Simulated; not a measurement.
# Si3N4: field gradients as cell or settings change, part 2 of 4

More tests of how the quadrupolar parameters of Si3N4 respond to changes of cell, atoms or settings. The cell is an entry of the Crystallography Open Database (COD). Its positions were relaxed in an earlier run. Planned: z stretched by -2 %, ions relaxed; z stretched by -1 %, ions relaxed; z stretched by +1 %, ions relaxed; z stretched by +2 %, ions relaxed.

DFT, PBE, plane-wave PAW, default files, scalar-relativistic, frozen cores.

## 3. Z stretched by -1 %, ions relaxed

The input, input.yaml:

```yaml
crystal:
  lattice:
    - [7.595, 0.0, 0.0]
    - [-3.7975, 6.5774629417, 0.0]
    - [0.0, 0.0, 2.873277]
  atoms:
    - { symbol: Si, position: [0.767319911, 0.1735618874, 0.3256358182] }
    - { symbol: Si, position: [0.5937580236, 0.767319911, 0.8256358182] }
    - { symbol: Si, position: [0.8264381126, 0.5937580236, 0.3256358182] }
    - { symbol: Si, position: [0.232680089, 0.8264381126, 0.8256358182] }
    - { symbol: Si, position: [0.4062419764, 0.232680089, 0.3256358182] }
    - { symbol: Si, position: [0.1735618874, 0.4062419764, 0.8256358182] }
    - { symbol: "N", position: [0.0293608826, 0.3297475823, 0.325653152] }
    - { symbol: "N", position: [0.6996133003, 0.0293608826, 0.825653152] }
    - { symbol: "N", position: [0.6702524177, 0.6996133003, 0.325653152] }
    - { symbol: "N", position: [0.9706391174, 0.6702524177, 0.825653152] }
    - { symbol: "N", position: [0.3003866997, 0.9706391174, 0.325653152] }
    - { symbol: "N", position: [0.3297475823, 0.3003866997, 0.825653152] }
    - { symbol: "N", position: [0.3333333333, 0.6666666667, -0.1744669106] }
    - { symbol: "N", position: [0.6666666667, 0.3333333333, 0.3255330894] }
kpoints:
  mp_grid: { grid: [4, 4, 10] }
scf:
  occupations: { method: fermi_dirac, width: 0.02 }
hamiltonian:
  xc: pbe
  pseudopotentials: { kind: paw, frozen_core: stored }
output:
  forces: true
  stress: true
  populations: true
  efg: { quadrupole_moments_barn: { "N": 0.02044 } }
relax:
  f_tol: 0.02
  max_steps: 60
```

On the command line:

```
> dft run input.yaml --threads 4 --pin off --max-ram 8192MiB --backend cpu --events-out ev --progress --plain --runs-dir out
```

Standard output:

```text
Warning: output.stress: scf.convergence.dr2_threshold = 1e-7 eV (the SCF's general default) is looser than the 1.4e-9 eV advised for a printed stress (1e-10 eV for each atom of the cell: 14). What an SCF threshold leaves in a stress goes as its square root, and in the free energy as the threshold itself, and one threshold admits the most on a small cell: of the crystals measured, under no hybrid functional and no lock of the moments, on runs that ended without the residual-converged pass, on stresses that held no estimate of that error, the worst erred by over 100 MPa in a component at 1e-7 eV an atom and by under 5 at 1e-10. Every solve of this run answers to scf.convergence.dr2_threshold, and the tensor of one is reported: a single SCF on the reported geometry and on this run's grids (its basis.xc_grid and basis.ecutrho_ratio typed), with scf.convergence.dr2_threshold at 1.4e-9 eV or tighter, prints it and tightens no other solve. Else set scf.convergence.dr2_threshold to 1.4e-9 eV or tighter. The threshold is an SCF's pass mark: one that does not reach it within its budget of iterations ends unconverged, or closes short of it on a stop that the run arms, and scf.convergence.dr2_threshold's page says what that costs each kind of run
Warning: RAYON_NUM_THREADS=4 ignored (pool sized by the plan → 4); use --threads N
Engine: dft, x86_64-unknown-linux-gnu
Pseudopotentials: kind: paw
Pseudopotential: Si, paw, valence charge 4, recommended cutoff 420 eV (normal), Si.paw
Pseudopotential: N, paw, valence charge 5, recommended cutoff 420 eV (normal), N.paw
Functional definition: PBE
  parameter kappa = 0.804
  parameter beta = 0.06672455060314922
  exchange = pbe_x(kappa = kappa, mu = beta*pi^2/3)
  correlation = pbe_c(beta = beta)
Crystal: 14 atoms, lattice volume = 143.537 Å³
Basis set: ecut = 420 eV, 2781 PW (Γ), exchange–correlation on 108×108×40 points (8 copies of the dense FFT grid, shifted against one another)
Bands: 46, of which v1, the nominal top of the filled ones, is band 32 counted from 1 (31 counted from 0)
Symmetry: 6 space group operations
Space group: P63 (ITA 173), of the structure as read, at distance tolerance 5.2e-5 Å
k-points: 24 of 160 (time reversal used)
Non-local potential: Si, projectors of the file, l = 0: 2, l = 1: 2, l = 2: 2
Non-local potential: N, projectors of the file, l = 0: 2, l = 1: 2, l = 2: 1
PAW form: soft (Blöchl's): semilocal exchange-correlation on the pseudo side does not see the compensation charge
PAW one-centre angular grid: Si, 110 points (default); XC on 64 Gauss nodes
PAW one-centre angular grid: N, 110 points (default); XC on 64 Gauss nodes
Initial density: superposition of atomic densities (neutral atoms: chi_scale 0, normalization atom), corrected by the library's trained network
Initial wavefunctions: pseudopotential atomic-orbital guess
Functional: x = pbe(κ = 0.804, μ = 0.2195149727645171), c = pbe(β = 0.06672455060314922)
SCF iter   1: F=—  HF=-6901.642430 eV  |F-HF|=—  |Δ(HF+E_count)|=         —  Δρ=1.56e-3  dr2=1.19e-3  ethr=1.77e-3  ⟨swp⟩=7.5  Hψ=5735  notcnv=0  defer=16
preconditioner: auto → Resta (q_TF=auto, 2.385 Å⁻¹)  ε∞=3.9  [insulator: Δε(μ)=4.559 eV  Ē_g=14.485 eV  σ=0.020 eV  W_gap=1.00  n_scr=20 (ndim 8)  ℏωp=24.8 eV  f_vac=0.035  D(μ)=0.00/eV (n_scr^D=0)  ε∞_Penn≈3.9]
SCF iter   2: F=—  HF=-6901.644377 eV  |F-HF|=—  |Δ(HF+E_count)|=   1.95e-3  Δρ=8.59e-4  dr2=4.30e-4  ethr=1.86e-6  ⟨swp⟩=2.8  Hψ=2403  notcnv=0  defer=192
SCF iter   3: F=—  HF=-6901.645184 eV  |F-HF|=—  |Δ(HF+E_count)|=   8.07e-4  Δρ=1.77e-4  dr2=3.74e-5  ethr=6.73e-7  ⟨swp⟩=2.0  Hψ=1718  notcnv=0  defer=192
iter 4 did not close the SCF: its close was put off for the readings that it lacked (scf_convergence_deferred on its scf_iter line)
SCF iter   4: F=-6901.645211 eV  HF=-6901.645206 eV  |F-HF|=5.94e-6  |Δ(HF+E_count)|=   2.10e-5  Δρ=6.31e-5  dr2=5.97e-6  ethr=5.85e-8  ⟨swp⟩=2.0  Hψ=1446  notcnv=0  defer=192
iter 5 did not close the SCF: its close was put off for the readings that it lacked (scf_convergence_deferred on its scf_iter line)
SCF iter   5: F=-6901.645212 eV  HF=-6901.645211 eV  |F-HF|=1.06e-6  |Δ(HF+E_count)|=   5.83e-6  Δρ=3.06e-5  dr2=1.82e-6  ethr=9.33e-9  ⟨swp⟩=2.0  Hψ=1473  notcnv=0  defer=192
SCF iter   6: F=-6901.645213 eV  HF=-6901.645213 eV  |F-HF|=9.24e-8  |Δ(HF+E_count)|=   1.66e-6  Δρ=8.90e-6  dr2=1.46e-7  ethr=2.84e-9  ⟨swp⟩=2.0  Hψ=3476  notcnv=0
SCF 1 converged in 6 iterations: F = -6901.645213 eV  dr2 = 1.46e-7
relax step   1: F+E_penalty+E_count = -6901.64521313 eV  Δ(F+E_penalty+E_count) = +0.000e0 eV  max|allowed force component| = 1.849e-1 eV/Å  Δτ_max = 0.0000 Å  (6 SCF iters, dr2 threshold 1.00e-5 eV, accepted)
Initial density: handed on by an earlier stage of this run
Initial wavefunctions: those handed on with the density
iter 1 solved again at ethr=1.54e-6 eV; its pass at ethr=3.10e-3 eV (dr2=9.89e-4 eV) is discarded
SCF iter   1: F=—  HF=-6901.648170 eV  |F-HF|=—  |Δ(HF+E_count)|=         —  Δρ=9.01e-4  dr2=1.00e-3  ethr=1.54e-6  ⟨swp⟩=2.5  Hψ=3327  notcnv=0  defer=198
preconditioner: auto → Resta (q_TF=auto, 2.385 Å⁻¹)  ε∞=3.9  [insulator: Δε(μ)=4.561 eV  Ē_g=14.481 eV  σ=0.020 eV  W_gap=1.00  n_scr=20 (ndim 8)  ℏωp=24.8 eV  f_vac=0.037  D(μ)=0.00/eV (n_scr^D=0)  ε∞_Penn≈3.9]
SCF iter   2: F=—  HF=-6901.647897 eV  |F-HF|=—  |Δ(HF+E_count)|=   2.73e-4  Δρ=4.68e-4  dr2=2.62e-4  ethr=1.54e-6  ⟨swp⟩=2.0  Hψ=1527  notcnv=0  defer=198
SCF iter   3: F=—  HF=-6901.647819 eV  |F-HF|=—  |Δ(HF+E_count)|=   7.73e-5  Δρ=1.14e-4  dr2=1.38e-5  ethr=4.10e-7  ⟨swp⟩=2.2  Hψ=1490  notcnv=0  defer=198
SCF iter   4: F=-6901.647817 eV  HF=-6901.647817 eV  |F-HF|=1.47e-7  |Δ(HF+E_count)|=   2.74e-6  Δρ=2.68e-5  dr2=8.78e-7  ethr=3.34e-9  ⟨swp⟩=5.0  Hψ=3931  notcnv=0
SCF 2 converged in 4 iterations: F = -6901.647817 eV  dr2 = 8.78e-7
relax step   2: F+E_penalty+E_count = -6901.64781658 eV  Δ(F+E_penalty+E_count) = -2.603e-3 eV  max|allowed force component| = 1.115e-1 eV/Å  Δτ_max = 0.0046 Å  (4 SCF iters, dr2 threshold 2.14e-6 eV, accepted)
SCF iter   1: F=—  HF=-6901.649380 eV  |F-HF|=—  |Δ(HF+E_count)|=         —  Δρ=8.33e-4  dr2=9.48e-4  ethr=9.74e-6  ⟨swp⟩=3.0  Hψ=2552  notcnv=0  defer=198
preconditioner: auto → Resta (q_TF=auto, 2.385 Å⁻¹)  ε∞=3.9  [insulator: Δε(μ)=4.566 eV  Ē_g=14.480 eV  σ=0.020 eV  W_gap=1.00  n_scr=20 (ndim 8)  ℏωp=24.8 eV  f_vac=0.037  D(μ)=0.00/eV (n_scr^D=0)  ε∞_Penn≈3.9]
SCF iter   2: F=—  HF=-6901.649097 eV  |F-HF|=—  |Δ(HF+E_count)|=   2.82e-4  Δρ=4.30e-4  dr2=2.56e-4  ethr=1.48e-6  ⟨swp⟩=1.0  Hψ=1296  notcnv=0  defer=198
SCF iter   3: F=—  HF=-6901.649026 eV  |F-HF|=—  |Δ(HF+E_count)|=   7.07e-5  Δρ=9.76e-5  dr2=1.01e-5  ethr=4.00e-7  ⟨swp⟩=2.1  Hψ=1520  notcnv=0  defer=198
SCF iter   4: F=—  HF=-6901.649024 eV  |F-HF|=—  |Δ(HF+E_count)|=   2.00e-6  Δρ=2.67e-5  dr2=9.47e-7  ethr=1.58e-8  ⟨swp⟩=2.0  Hψ=1616  notcnv=0  defer=198
SCF iter   5: F=-6901.649024 eV  HF=-6901.649024 eV  |F-HF|=1.37e-8  |Δ(HF+E_count)|=   8.67e-8  Δρ=6.79e-6  dr2=8.79e-8  ethr=1.21e-9  ⟨swp⟩=4.0  Hψ=3346  notcnv=0
SCF 3 converged in 5 iterations: F = -6901.649024 eV  dr2 = 8.79e-8
relax step   3: F+E_penalty+E_count = -6901.64902448 eV  Δ(F+E_penalty+E_count) = -1.208e-3 eV  max|allowed force component| = 1.524e-2 eV/Å  Δτ_max = 0.0042 Å  (5 SCF iters, dr2 threshold 7.77e-7 eV, accepted)
iter 1 solved again at ethr=1.32e-10 eV; its pass at ethr=3.10e-3 eV (dr2=8.47e-8 eV) is discarded
SCF iter   1: F=—  HF=-6901.649009 eV  |F-HF|=—  |Δ(HF+E_count)|=         —  Δρ=7.23e-6  dr2=8.60e-8  ethr=1.32e-10  ⟨swp⟩=1.0  Hψ=2784  notcnv=0  defer=198
preconditioner: auto → Resta (q_TF=auto, 2.385 Å⁻¹)  ε∞=3.9  [insulator: Δε(μ)=4.567 eV  Ē_g=14.481 eV  σ=0.020 eV  W_gap=1.00  n_scr=20 (ndim 8)  ℏωp=24.8 eV  f_vac=0.037  D(μ)=0.00/eV (n_scr^D=0)  ε∞_Penn≈3.9]
SCF iter   2: F=-6901.649024 eV  HF=-6901.649024 eV  |F-HF|=1.40e-8  |Δ(HF+E_count)|=   1.55e-5  Δρ=4.47e-6  dr2=4.02e-8  ethr=1.32e-10  ⟨swp⟩=4.9  Hψ=3718  notcnv=0
SCF 4 converged in 2 iterations: F = -6901.649024 eV  dr2 = 4.02e-8
relax step   4: F+E_penalty+E_count = -6901.64902449 eV  Δ(F+E_penalty+E_count) = -1.131e-8 eV  max|allowed force component| = 1.523e-2 eV/Å  Δτ_max = 0.0000 Å  (2 SCF iters, accepted)
NSCF: frozen V_eff on 24 k-points
the band table was solved once a step of the walk had ended and its energy, with any forces and stress, was formed, with the checks that follow a solve (6573 applications of the Hamiltonian). They found nothing against the state; the energy, forces and stress were not computed again (output.eigenvalues in the input reference)
SCF converged after 2 iterations
Free energy (F): -6901.649024 eV
Harris-Foulkes:  -6901.649024 eV  (|F-HF|=1.40e-8)
Internal energy: -6901.649024 eV  (E = F + TS)
E sigma→0 (E₀):  -6901.649024 eV
Fermi energy:    10.730607 eV
--- Per-component energies (eV) ---
  E_band       = 72.013208
  E_kinetic    = 1360.109954
  E_local      = -2148.193446  (includes V_loc(G=0)·N_el)
  E_nonlocal   = 511.837447
  E_hartree    = 719.401252
  E_xc         = -829.505545
  E_vxc        = -915.357937  (∫ρ·V_xc dr)
  E_paw        = -4101.515694  (= ΣΔE_a)
  E_vpaw       = -175.188399  (= ΣTr[D̂ρ^β])
  E_aug_tail   = 0.000824  (compensation charges beyond the density's cutoff)
  E_ewald      = -2413.783817
  E_smearing   = -0.000000  (= −TS)
  E_closure    = -0.000000  (closes the sum)
  Σ components = -6901.649024   (vs F -6901.649024, Δ=0.00e0)
--- Forces (eV/Å), atoms counted from 1 ---
  atom   1  Si     0.00383526     0.01523197     0.00000085
  atom   2  Si    -0.01127364     0.01093742     0.00000085
  atom   3  Si    -0.01510890    -0.00429455     0.00000085
  atom   4  Si    -0.00383526    -0.01523197     0.00000085
  atom   5  Si     0.01127364    -0.01093742     0.00000085
  atom   6  Si     0.01510890     0.00429455     0.00000085
  atom   7  N     -0.00855118    -0.00188166    -0.00010414
  atom   8  N     -0.00264602    -0.00834637    -0.00010414
  atom   9  N      0.00590516    -0.00646471    -0.00010414
  atom  10  N      0.00855118     0.00188166    -0.00010414
  atom  11  N      0.00264602     0.00834637    -0.00010414
  atom  12  N     -0.00590516     0.00646471    -0.00010414
  atom  13  N     -0.00000000     0.00000000     0.00031165
  atom  14  N      0.00000000    -0.00000000     0.00031165
  max |Σ_I F_I| component: 3.55e-6 eV/Å
--- Stress (GPa, compression-positive) ---
        7.655740       0.000000       0.000000
       -0.000000       7.655740       0.000000
        0.000000       0.000000      12.265204
  P = ⅓ Tr σ = 9.1922 GPa (91.922 kbar)
--- PAW observables at the nuclei: V_zz in 10²¹ V/m², potentials from the cell's mean, atoms counted from 1 ---
  atom   1  Si V_zz =    +0.940989   η = 0.1836   by run symmetry: allowed
            electrostatic potential = -1360.206440 V   contact ρ = none
  atom   2  Si V_zz =    +0.940989   η = 0.1836   by run symmetry: allowed
            electrostatic potential = -1360.206440 V   contact ρ = none
  atom   3  Si V_zz =    +0.940989   η = 0.1836   by run symmetry: allowed
            electrostatic potential = -1360.206440 V   contact ρ = none
  atom   4  Si V_zz =    +0.940989   η = 0.1836   by run symmetry: allowed
            electrostatic potential = -1360.206440 V   contact ρ = none
  atom   5  Si V_zz =    +0.940989   η = 0.1836   by run symmetry: allowed
            electrostatic potential = -1360.206440 V   contact ρ = none
  atom   6  Si V_zz =    +0.940989   η = 0.1836   by run symmetry: allowed
            electrostatic potential = -1360.206440 V   contact ρ = none
  atom   7  N  V_zz =    -4.976197   η = 0.0004   by run symmetry: allowed   C_q = -2.4594 MHz
            electrostatic potential = -516.304688 V   contact ρ = none
  atom   8  N  V_zz =    -4.976197   η = 0.0004   by run symmetry: allowed   C_q = -2.4594 MHz
            electrostatic potential = -516.304688 V   contact ρ = none
  atom   9  N  V_zz =    -4.976197   η = 0.0004   by run symmetry: allowed   C_q = -2.4594 MHz
            electrostatic potential = -516.304688 V   contact ρ = none
  atom  10  N  V_zz =    -4.976197   η = 0.0004   by run symmetry: allowed   C_q = -2.4594 MHz
            electrostatic potential = -516.304688 V   contact ρ = none
  atom  11  N  V_zz =    -4.976197   η = 0.0004   by run symmetry: allowed   C_q = -2.4594 MHz
            electrostatic potential = -516.304688 V   contact ρ = none
  atom  12  N  V_zz =    -4.976197   η = 0.0004   by run symmetry: allowed   C_q = -2.4594 MHz
            electrostatic potential = -516.304688 V   contact ρ = none
  atom  13  N  V_zz =    -5.011116   η = 0.0000   by run symmetry: allowed   C_q = -2.4767 MHz
            electrostatic potential = -516.676008 V   contact ρ = none
  atom  14  N  V_zz =    -5.011116   η = 0.0000   by run symmetry: allowed   C_q = -2.4767 MHz
            electrostatic potential = -516.676008 V   contact ρ = none
--- Band table (eV; the first three rows and the last of 24) ---
  k-point 0: bands = ["-9.8769", "-8.3988", "-8.3988", "-7.7406", "-7.6364", "-7.6364", "-6.3396", "-6.0551", "0.2981", "0.2981", "0.3762", "1.0339", "1.0339", "2.5523", "2.5523", "3.3933", "3.9728", "4.3523", "4.3523", "4.6516", "4.6516", "5.1232", "5.2004", "5.2004", "5.7459", "6.8913", "6.8913", "7.1318", "7.1318", "8.0456", "8.0535", "8.3160", "13.0035", "13.3534", "13.5651", "13.5651", "13.8436", "13.8436", "14.3742", "16.0058", "16.6210", "16.6210", "17.3256", "18.1094", "18.1094", "18.5035"]
  k-point 1: bands = ["-9.7526", "-8.2866", "-8.2866", "-7.6520", "-7.5384", "-7.5384", "-6.2872", "-6.0311", "0.3260", "0.3260", "0.4577", "1.0654", "1.0655", "2.6042", "2.6042", "3.4203", "3.4298", "4.0553", "4.0554", "4.1985", "4.1985", "4.9828", "5.0669", "5.0669", "5.3260", "6.8689", "6.8689", "7.1620", "7.1620", "7.5959", "7.7194", "8.4215", "13.7575", "13.7714", "14.1378", "14.1378", "14.2170", "14.2170", "14.5990", "16.0792", "16.5574", "16.5575", "17.6343", "17.9025", "17.9025", "17.9887"]
  k-point 2: bands = ["-9.3886", "-7.9640", "-7.9640", "-7.4056", "-7.2653", "-7.2653", "-6.1514", "-5.9951", "0.2894", "0.2894", "0.6837", "1.0342", "1.0342", "2.3025", "2.6540", "2.6540", "3.2577", "3.2615", "3.2616", "3.4919", "3.4920", "4.3659", "4.7746", "5.0004", "5.0004", "6.7049", "6.7944", "6.7944", "7.0997", "7.1535", "7.1535", "8.4362", "14.4955", "14.4956", "14.6338", "15.1446", "15.2177", "15.2177", "15.4286", "16.1551", "16.2145", "16.2146", "16.7437", "16.7439", "17.3791", "17.7878"]
  k-point 23: bands = ["-7.2831", "-7.2831", "-6.6831", "-6.6831", "-6.6426", "-6.6426", "-5.9832", "-5.9832", "-0.7426", "-0.7426", "-0.2519", "-0.2519", "0.3258", "0.3258", "1.7894", "1.7894", "2.4313", "2.4313", "3.3952", "3.3952", "3.8771", "3.8771", "4.1141", "4.1141", "5.6099", "5.6099", "6.5515", "6.5515", "6.9840", "6.9840", "7.3173", "7.3173", "13.3624", "13.3624", "14.1461", "14.1461", "14.7802", "14.7802", "15.0908", "15.0908", "15.2867", "15.2867", "16.1150", "16.1150", "17.6006", "17.6006"]
--- Relaxed structure (4 steps of the walk, 4 accepted, 0 SCFs on fresh bases) ---
  F+E_penalty+E_count = -6901.64902449 eV   max|allowed force component| = 1.523e-2 eV/Å
  atoms:
    - { symbol: Si, position: [0.7665274094480298, 0.17316740028232339, 0.3256308092491206] }
    - { symbol: Si, position: [0.5933600091657064, 0.7665274094480299, 0.8256308092491207] }
    - { symbol: Si, position: [0.8268325997176769, 0.5933600091657064, 0.3256308092491206] }
    - { symbol: Si, position: [0.2334725905519702, 0.8268325997176766, 0.8256308092491207] }
    - { symbol: Si, position: [0.4066399908342936, 0.23347259055197023, 0.3256308092491206] }
    - { symbol: Si, position: [0.1731674002823234, 0.40663999083429364, 0.8256308092491207] }
    - { symbol: N, position: [0.02808567662268105, 0.32945433362547116, 0.32563202667234936] }
    - { symbol: N, position: [0.6986313429972101, 0.028085676622681074, 0.8256320266723496] }
    - { symbol: N, position: [0.670545666374529, 0.6986313429972101, 0.32563202667234936] }
    - { symbol: N, position: [0.971914323377319, 0.6705456663745288, 0.8256320266723496] }
    - { symbol: N, position: [0.30136865700279014, 0.971914323377319, 0.32563202667234936] }
    - { symbol: N, position: [0.3294543336254712, 0.3013686570027901, 0.8256320266723496] }
    - { symbol: N, position: [0.3333333333333333, 0.6666666666666667, -0.17438850776440953] }
    - { symbol: N, position: [0.6666666666666667, 0.3333333333333333, 0.32561149223559055] }
--- Löwdin populations: 14 sites ---
  site symbol       q [e]
     0     Si      2.5466
     1     Si      2.5466
     2     Si      2.5466
     3     Si      2.5466
     4     Si      2.5466
     5     Si      2.5466
     6      N      5.9748
     7      N      5.9748
     8      N      5.9748
     9      N      5.9748
    10      N      5.9748
    11      N      5.9748
    12      N      5.9806
    13      N      5.9806
  spilling = 0.014218 (of n_electrons = 64.000000)
```

It took 6 s on 4 threads of Intel Xeon 6975P-C (Granite Rapids), shared host; peak memory 0.58 GiB.

The steps of the relaxation:

| step | energy change (eV) | largest force component (eV/Å) |
| --- | --- | --- |
| 1 | 0.0000 | 0.185 |
| 2 | -0.0026 | 0.111 |
| 3 | -0.0038 | 0.015 |
| 4 | -0.0038 | 0.015 |

Largest displacement: 0.009 Å (atom 7 and its like, N); mean 0.006 Å.

At the end: gap on the mesh 4.57 eV, largest force 0.016 eV/Å, pressure 9.2 GPa.

Against step 2 (V_zz in 10²¹ V/m²):

```
site       atoms  V_zz, step 2  V_zz, step 3  η, step 2  η, step 3
  Si  1, 2, 3, …          0.96          0.94       0.20       0.18
  N7  7, 8, 9, …         -4.85         -4.98       0.08       0.00
 N13      13, 14         -4.99         -5.01       0.00       0.00
```

The sizes of the gradients above 0.15 moved by 1.6 % in the median, 2.5 % at the site that moves most (small gradients counted from 0.15; N7, -4.85 to -4.98). With rigid cores the core electrons don't respond to the crystal's field.

(Continued in part 3 of 4.)
